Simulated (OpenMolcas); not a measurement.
# Mo⁴⁺ among point charges: CASSCF and CASPT2 levels and susceptibility

Aim: the splitting of the states of Mo⁴⁺ in the field of 6 point charges, its lowest levels with spin-orbit coupling and its magnetic susceptibility.

The numbers are computed with OpenMolcas 26.06 (state-averaged CASSCF and CASPT2, spin-orbit coupling by RASSI with atomic mean-field integrals), except any that are marked as measured or tabulated.

### Step 1. Starting point

- Species: Mo⁴⁺ (molybdenum, Z = 42, 38 electrons)
- Basis: ANO-RCC-VTZP [7s6p4d2f1g], 68 functions
- Scalar Hamiltonian: DKH2, point nucleus
- Inactive shells: 1s 2s 2p 3s 3p 3d 4s 4p
- Active space: 2 electrons in 5 orbitals (4d)
- Some configurations of this space: 4d2
- Orbitals: optimised for each spin and parity, averaged over all roots

The outer shells:

4d2
```
4d [↑ ][↑ ][  ][  ][  ]
```

The ion sits among 6 point charges of -1.5 e arranged as an octahedron (Oh), 2.12 Å from the ion.

The work runs as a chain of OpenMolcas steps in one folder; each step below is one input file. Labels, J, g values, rates, χT and fits are worked out afterwards by a script from the matrices that RASSI stores. The input lists half of the charges; inversion (Group=XYZ) makes the rest.

### Step 2. One- and two-electron integrals

a.inp

```
&GATEWAY
Coord
1

Mo 0.0 0.0 0.0
Basis=ANO-RCC-VTZP
Group=XYZ
NoMove
AngMom=0.0 0.0 0.0
AMFI
XField
3 Angstrom 0
2.120000 0.000000 0.000000 -1.500000
0.000000 2.120000 0.000000 -1.500000
0.000000 0.000000 2.120000 -1.500000
&SEWARD
```

On the command line:

```console
$ OMP_NUM_THREADS=1 MOLCAS_MEM=1689 MOLCAS_PROJECT=a pymolcas a.inp > a.log
```

What it wrote:

```text
Basis set label: MO.ANO-RCC...7S6P4D2F1G.

      Electronic valence basis set:
      ------------------
      Associated Effective Charge  42.000000 au
      Associated Actual Charge     42.000000 au
      Nuclear Model: Point charge

      Shell  nPrim  nBasis  Cartesian Spherical Contaminant
         s      21       7        X
         p      18       6        X
         d      13       4                 X
         f       6       2                 X
         g       4       1                 X
                  Relativistic Douglas-Kroll-Hess integrals:
                    - DKH order of Hamiltonian: 2
                    - DKH order of Properties : 0
                  Atomic mean-field integrals
```

### Step 3. Reference wave functions, triplets of even parity, 10 roots

a.inp

```
&RASSCF
FileOrb=start.orb
Symmetry=1
Spin=3
nActEl=2 0 0
Inactive=9 9
Ras2=5 0
CIRoot=10 10 1
SDav=10
CIMx=300
Iter=120 100
PrWF=0.3
OrbListing=Nothing
MaxOrb=0
>>> COPY $Project.JobIph JOB001
```

start.orb holds the contracted functions of the basis, ordered by shell, or the orbitals of the step before.

What it wrote:

```text
Wave function specifications:
      -----------------------------

      Number of closed shell electrons          36
      Number of electrons in active shells       2
      Max number of holes in RAS1 space          0
      Max nr of electrons in RAS3 space          0
      Number of inactive orbitals               18
      Number of active orbitals                  5
      Number of secondary orbitals              45
      Spin quantum number                      1.0
      State symmetry                             1
Orbital specifications:
      -----------------------

      Symmetry species                           1   2
                                                ag  au
      Frozen orbitals                            0   0
      Inactive orbitals                          9   9
      Active orbitals                            5   0
      RAS1 orbitals                              0   0
      RAS2 orbitals                              5   0
      RAS3 orbitals                              0   0
      Secondary orbitals                        22  23
      Deleted orbitals                           0   0
      Number of basis functions                 36  32
      Number of CSFs                            10
      Number of root(s) required                10
      Iter CI   SX   CI       RASSCF       Energy    max ROT     max BLB   max BLB  Level Ln srch  Step   QN
          iter iter root      energy       change     param      element    value   shift minimum  type update
 Nr of preliminary CI iterations:   1
      Total energies have been shifted. Add                -4000.00 au
        1   1   10    0   -51.24980033    0.00E+00   2.36E-01*   8  14 2 -3.26E-01*  0.30   0.00    SX    NO
        2   1    9    0   -51.47127337   -2.21E-01*  3.85E-02    7  16 2 -7.16E-02*  0.38   0.00    SX    NO
        3   1    8    0   -51.47977120   -8.50E-03*  9.28E-03    3  17 1 -1.15E-02*  0.38   0.00    SX    NO
        4   1    8    0   -51.48008862   -3.17E-04*  1.13E-03    9  17 1 -4.46E-03*  0.38   0.00    SX    NO
        5   1    7    0   -51.48010310   -1.45E-05*  4.91E-04    6  25 1  5.00E-04*  0.38   1.05    QN   YES
        6   1    5    0   -51.48010391   -8.07E-07* -2.15E-05    9  15 1 -3.71E-05   0.38   1.04    QN   YES
        7   1    4    0   -51.48010392   -4.74E-09  -3.30E-06    9  12 2 -9.22E-06   0.38   1.16    QN   YES
      Convergence after  7 iterations
        8   1    4    0   -51.48010392   -1.66E-10  -3.30E-06    9  12 2 -9.73E-07   0.38   1.16    QN   YES
      Natural orbitals and occupation numbers for root  1
      sym 1:   0.089290   0.910710   0.000000   0.910710   0.089290
      Natural orbitals and occupation numbers for root  2
      sym 1:   0.914021   0.914021  -0.000000   0.085979   0.085979
      Natural orbitals and occupation numbers for root  3
      sym 1:   0.913928   0.086072   0.086072   0.913928   0.000000
::    RASSCF root number  1 Total energy:  -4051.51715384
::    RASSCF root number  2 Total energy:  -4051.51715384
::    RASSCF root number  3 Total energy:  -4051.51715384
::    RASSCF root number  4 Total energy:  -4051.49191692
::    RASSCF root number  5 Total energy:  -4051.49191692
::    RASSCF root number  6 Total energy:  -4051.49191692
::    RASSCF root number  7 Total energy:  -4051.46219199
::    RASSCF root number  8 Total energy:  -4051.43721163
::    RASSCF root number  9 Total energy:  -4051.43721163
::    RASSCF root number 10 Total energy:  -4051.43721163
```

### Step 4. CASSCF: singlets of even parity, 15 roots

a.inp

```
&RASSCF
FileOrb=start.orb
Symmetry=1
Spin=1
nActEl=2 0 0
Inactive=9 9
Ras2=5 0
CIRoot=15 15 1
SDav=15
CIMx=300
Iter=120 100
PrWF=0.3
OrbListing=Nothing
MaxOrb=0
>>> COPY $Project.JobIph JOB002
```

On the command line:

```console
$ OMP_NUM_THREADS=1 MOLCAS_MEM=1689 MOLCAS_PROJECT=a pymolcas a.inp > a.log
```

What it wrote:

```text
Wave function specifications:
      -----------------------------

      Number of closed shell electrons          36
      Number of electrons in active shells       2
      Max number of holes in RAS1 space          0
      Max nr of electrons in RAS3 space          0
      Number of inactive orbitals               18
      Number of active orbitals                  5
      Number of secondary orbitals              45
      Spin quantum number                      0.0
      State symmetry                             1
Orbital specifications:
      -----------------------

      Symmetry species                           1   2
                                                ag  au
      Frozen orbitals                            0   0
      Inactive orbitals                          9   9
      Active orbitals                            5   0
      RAS1 orbitals                              0   0
      RAS2 orbitals                              5   0
      RAS3 orbitals                              0   0
      Secondary orbitals                        22  23
      Deleted orbitals                           0   0
      Number of basis functions                 36  32
      Number of CSFs                            15
      Number of root(s) required                15
      Iter CI   SX   CI       RASSCF       Energy    max ROT     max BLB   max BLB  Level Ln srch  Step   QN
          iter iter root      energy       change     param      element    value   shift minimum  type update
 Nr of preliminary CI iterations:   1
      Total energies have been shifted. Add                -4000.00 au
        1   1    7    0   -51.41999085    0.00E+00  -9.29E-03   11  19 1 -4.17E-03*  0.38   0.00    SX    NO
        2   1    8    0   -51.42026404   -2.73E-04*  1.67E-03    9  17 1  2.62E-03*  0.37   0.00    SX    NO
        3   1    7    0   -51.42027826   -1.42E-05*  4.67E-04    7  13 2 -3.85E-04*  0.37   0.00    SX    NO
        4   1    7    0   -51.42027917   -9.11E-07*  1.02E-04    7  13 2 -1.84E-04*  0.37   0.00    SX    NO
        5   1    6    0   -51.42027923   -6.21E-08*  4.08E-05    7  13 2 -3.30E-05   0.37   1.32    QN   YES
        6   1    4    0   -51.42027924   -4.69E-09   1.65E-06    3  17 1 -4.55E-06   0.37   0.97    QN   YES
      Convergence after  6 iterations
        7   1    4    0   -51.42027924   -1.86E-11   1.65E-06    9  17 1 -6.93E-07   0.37   0.97    QN   YES
      Natural orbitals and occupation numbers for root  1
      sym 1:   0.255567   0.626145   0.044846   1.070922   0.002521
      Natural orbitals and occupation numbers for root  2
      sym 1:   0.983976   0.764495   0.000519   0.076755   0.174254
      Natural orbitals and occupation numbers for root  3
      sym 1:   0.729788   0.000651   0.076839   0.994217   0.198506
::    RASSCF root number  1 Total energy:  -4051.46022921
::    RASSCF root number  2 Total energy:  -4051.46022921
::    RASSCF root number  3 Total energy:  -4051.46022921
::    RASSCF root number  4 Total energy:  -4051.45850120
::    RASSCF root number  5 Total energy:  -4051.45850120
::    RASSCF root number  6 Total energy:  -4051.42233044
::    RASSCF root number  7 Total energy:  -4051.42233044
::    RASSCF root number  8 Total energy:  -4051.42233044
::    RASSCF root number  9 Total energy:  -4051.41568907
::    RASSCF root number 10 Total energy:  -4051.41339414
::    RASSCF root number 11 Total energy:  -4051.41339414
::    RASSCF root number 12 Total energy:  -4051.41339414
::    RASSCF root number 13 Total energy:  -4051.39528590
::    RASSCF root number 14 Total energy:  -4051.39528590
::    RASSCF root number 15 Total energy:  -4051.29306391
```

### Step 5. RASSI: spin-orbit coupling between the states

a.inp

```
&RASSI
NrOfJobIphs=2 10 15
1 2 3 4 5 6 7 8 9 10
1 2 3 4 5 6 7 8 9 10 11 12 13 14 15
IphNames
JOB001
JOB002
EJob
SpinOrbit
DIPRint=1.0
SOCoupling=1000.0
Subsets=2
Property=9
'ANGMOM' 1 'ANGMOM' 2 'ANGMOM' 3 'MLTPL  1' 1 'MLTPL  1' 2 'MLTPL  1' 3
'AMFI' 1 'AMFI' 2 'AMFI' 3
SOProperty=3
'ANGMOM' 1 'ANGMOM' 2 'ANGMOM' 3
```

On the command line:

```console
$ OMP_NUM_THREADS=1 MOLCAS_MEM=1689 MOLCAS_PROJECT=a pymolcas a.inp > a.log
```

What it wrote:

```text
SPIN-FREE ENERGIES:
  (Shifted by EMIN (a.u.) =      -4051.5171538421)

 SF State       Relative EMIN(au)   Rel lowest level(eV)    D:o, cm**(-1)      L_eff

     1             0.0000000000        0.0000000000              0.0000         3.0
     2             0.0000000000        0.0000000000              0.0000         3.0
     3             0.0000000000        0.0000000000              0.0000         3.0
     4             0.0252369218        0.6867316273           5538.8641         3.0
     5             0.0252369218        0.6867316273           5538.8641         3.0
     6             0.0252369218        0.6867316273           5538.8641         3.0
     7             0.0549618551        1.4955882691          12062.7329         3.0
    11             0.0569246336        1.5489981923          12493.5130         2.5
    12             0.0569246336        1.5489981923          12493.5130         2.5
    13             0.0569246336        1.5489981923          12493.5130         2.5
    14             0.0586526453        1.5960197862          12872.7677         2.8
    15             0.0586526453        1.5960197862          12872.7677         2.8
    10             0.0799422142        2.1753384676          17545.2880         1.1
     8             0.0799422142        2.1753384676          17545.2880         1.1
     9             0.0799422142        2.1753384676          17545.2880         1.1
    16             0.0948234015        2.5802762021          20811.3311         3.7
    17             0.0948234015        2.5802762021          20811.3311         3.7
    18             0.0948234015        2.5802762021          20811.3311         3.7
    19             0.1014647762        2.7609972154          22268.9444         3.8
    20             0.1037597004        2.8234452855          22772.6220         4.0
    21             0.1037597004        2.8234452855          22772.6220         4.0
    22             0.1037597004        2.8234452855          22772.6220         4.0
    23             0.1218679454        3.3161957335          26746.9224         3.4
    24             0.1218679454        3.3161957335          26746.9224         3.4
    25             0.2240899284        6.0977975943          49182.0544         0.8
     Dipole printing threshold changed to   1.00000000E+00
Eigenvalues of complex Hamiltonian:
   -----------------------------------
  (Shifted by EMIN (a.u.) =      -4051.5171538421)

 SO State       Relative EMIN(au)   Rel lowest level(eV)    D:o, cm**(-1)     J-value

     1            -0.0047811515        0.0000000000              0.0000         1.8
     2            -0.0047811515        0.0000000000              0.0000         2.0
     3            -0.0037926227        0.0268992389            216.9570         2.0
     4            -0.0037926227        0.0268992389            216.9570         2.2
     5            -0.0037926227        0.0268992389            216.9570         2.1
     6             0.0021890128        0.1896678337           1529.7742         2.4
     7             0.0021890128        0.1896678337           1529.7742         2.9
     8             0.0021890128        0.1896678337           1529.7742         2.9
     9             0.0055815944        0.2819846813           2274.3598         3.1
    10             0.0230760851        0.7580340243           6113.9567         2.4
    11             0.0230760851        0.7580340243           6113.9567         2.4
    12             0.0230760851        0.7580340243           6113.9567         2.4
    13             0.0232545172        0.7628894109           6153.1181         2.4
    14             0.0267431678        0.8578204286           6918.7884         3.0
    15             0.0267431678        0.8578204286           6918.7884         2.3
    16             0.0267431678        0.8578204286           6918.7884         3.0
    17             0.0274675116        0.8775308278           7077.7634         2.8
    18             0.0274675116        0.8775308278           7077.7634         3.1
    19             0.0553481042        1.6362004013          13196.8462         2.6
    20             0.0553481042        1.6362004013          13196.8462         2.7
    21             0.0553481042        1.6362004013          13196.8462         2.8
    22             0.0572010084        1.6866204947          13603.5117         2.1
    23             0.0572010084        1.6866204947          13603.5117         2.1
    24             0.0572010084        1.6866204947          13603.5117         2.0
    25             0.0577890940        1.7026231184          13732.5816         2.1
    26             0.0577890940        1.7026231184          13732.5816         2.3
    27             0.0754178253        2.1823253338          17601.6409         0.3
    28             0.0780398182        2.2536733967          18177.1018         0.8
    29             0.0780398182        2.2536733967          18177.1018         0.8
    30             0.0780398182        2.2536733967          18177.1018         1.0
    31             0.0824344866        2.3732584160          19141.6200         1.9
    32             0.0824344866        2.3732584160          19141.6200         1.9
    33             0.0824344866        2.3732584160          19141.6200         1.3
    34             0.0828044862        2.3833266176          19222.8256         2.0
    35             0.0828044862        2.3833266176          19222.8256         1.2
    36             0.0956395600        2.7325867677          22039.7986         2.8
    37             0.0956395600        2.7325867677          22039.7986         3.0
    38             0.0956395600        2.7325867677          22039.7986         2.8
    39             0.1017704359        2.8994164003          23385.3704         3.1
    40             0.1039492422        2.9587047389          23863.5631         3.8
    41             0.1039492422        2.9587047389          23863.5631         3.8
Weights of the five most important spin-orbit-free states for each spin-orbit state.

 SO State  Total energy (au)           Spin-free states, spin, and weights
 -------------------------------------------------------------------------------------------------------
    1        -0.004781       3 1.0  0.6016    1 1.0  0.2409    2 1.0  0.1043    4 1.0  0.0194    5 1.0  0.0177
    2        -0.004781       2 1.0  0.5269    1 1.0  0.3903    3 1.0  0.0296    6 1.0  0.0215    5 1.0  0.0135
    3        -0.003793       2 1.0  0.4601    3 1.0  0.4352    1 1.0  0.0765    5 1.0  0.0104    6 1.0  0.0100
    4        -0.003793       1 1.0  0.4841    3 1.0  0.3334    2 1.0  0.1542    4 1.0  0.0114    6 1.0  0.0071
    5        -0.003793       1 1.0  0.4111    2 1.0  0.3575    3 1.0  0.2032    4 1.0  0.0090    5 1.0  0.0081
    6         0.002189       3 1.0  0.4763    2 1.0  0.4738    1 1.0  0.0246    6 1.0  0.0122    5 1.0  0.0121
    7         0.002189       3 1.0  0.4849    1 1.0  0.4750    2 1.0  0.0147    4 1.0  0.0120    6 1.0  0.0097
    8         0.002189       2 1.0  0.4861    1 1.0  0.4751    3 1.0  0.0134    4 1.0  0.0122    5 1.0  0.0097
    9         0.005582       1 1.0  0.3325    3 1.0  0.3325    2 1.0  0.3325   19 0.0  0.0019   10 1.0  0.0002
   10         0.023076       5 1.0  0.4614    6 1.0  0.4614    7 1.0  0.0323    2 1.0  0.0126    3 1.0  0.0126
   11         0.023076       4 1.0  0.4614    5 1.0  0.2682    6 1.0  0.1932    7 1.0  0.0323    1 1.0  0.0126
   12         0.023076       4 1.0  0.4614    6 1.0  0.2682    5 1.0  0.1932    7 1.0  0.0323    1 1.0  0.0127
```

Time for these steps: 4.7 s (1 thread of Arm Neoverse V2, shared host).

Spin-free states, with their symmetry labels:

| state | degeneracy | E (cm-1) | free-ion L (%) |
| --- | --- | --- | --- |
| 3T1 | 3 | 0 | F (98) |
| 3T2 | 3 | 5539 | F (100) |
| 3A2 | 1 | 12063 | F (100) |
| 1T2 | 3 | 12494 | D (80) |
| 1E | 2 | 12873 | D (65) |
| 3T1 | 3 | 17545 | P (98) |
| 1T2 | 3 | 20811 | G (80) |
| 1A1 | 1 | 22269 | G (93) |
| 1T1 | 3 | 22773 | G (100) |
| 1E | 2 | 26747 | G (65) |
| 1A1 | 1 | 49182 | S (93) |

With spin-orbit coupling:

| E (cm-1) | Degeneracy | Label | 2S+1 |
| --- | --- | --- | --- |
| 0.0 | 2 | E | 3 |
| 217.0 | 3 | T2 | 3 |
| 1530 | 3 | T1 | 3 |
| 2274 | 1 | A1 | 3 |
| 6114 | 3 | T2 | 3 |
| 6153 | 1 | A2 | 3 |
| 6919 | 3 | T1 | 3 |
| 7078 | 2 | E | 3 |
| 13197 | 3 | T2 | 3 |
| 13604 | 3 | T2 | 1 |
| 13733 | 2 | E | 1 |
| 17602 | 1 | A1 | 3 |
| 18177 | 3 | T1 | 3 |
| 19142 | 3 | T2 | 3 |
| 19223 | 2 | E | 3 |
| 22040 | 3 | T2 | 1 |
| 23385 | 1 | A1 | 1 |
| 23864 | 3 | T1 | 1 |
| 27917 | 2 | E | 1 |
| 50367 | 1 | A1 | 1 |

Powder χT (cm³ K/mol): 0.00 at 2 K, 0.00 at 5 K, 0.01 at 10 K, 0.01 at 20 K, 0.03 at 50 K, 0.06 at 100 K, 0.10 at 150 K, 0.14 at 200 K, 0.18 at 250 K, 0.22 at 300 K.

A ligand-field fit to the states below 45000 cm-1 gives 10Dq = 6569 cm-1, B = 857 cm-1 and C = 3481 cm-1 (C/B = 4.06), with a deviation of 96 cm-1.

Orbitals of the lowest block (energies include the constant potential of the surroundings):

| shell | space | energy (hartree) | mean occupation | ⟨r²⟩ (bohr²) |
| --- | --- | --- | --- | --- |
| 1s | inactive | -738.2684 | 2.000 | 0.00163 |
| 2s | inactive | -106.7103 | 2.000 | 0.0277 |
| 2p | inactive | -95.1644 | 6.000 | 0.0219 |
| 3s | inactive | -19.0073 | 2.000 | 0.208 |
| 3p | inactive | -15.1090 | 6.000 | 0.213 |
| 3d | inactive | -8.7467 | 10.000 | 0.205 |
| 4s | inactive | -2.4149 | 2.000 | 1.35 |
| 4p | inactive | -1.2230 | 6.000 | 1.64 |
| 4d | RAS2 |  | 2.000 | 2.74 |

(Continued in part 2 of 2.)
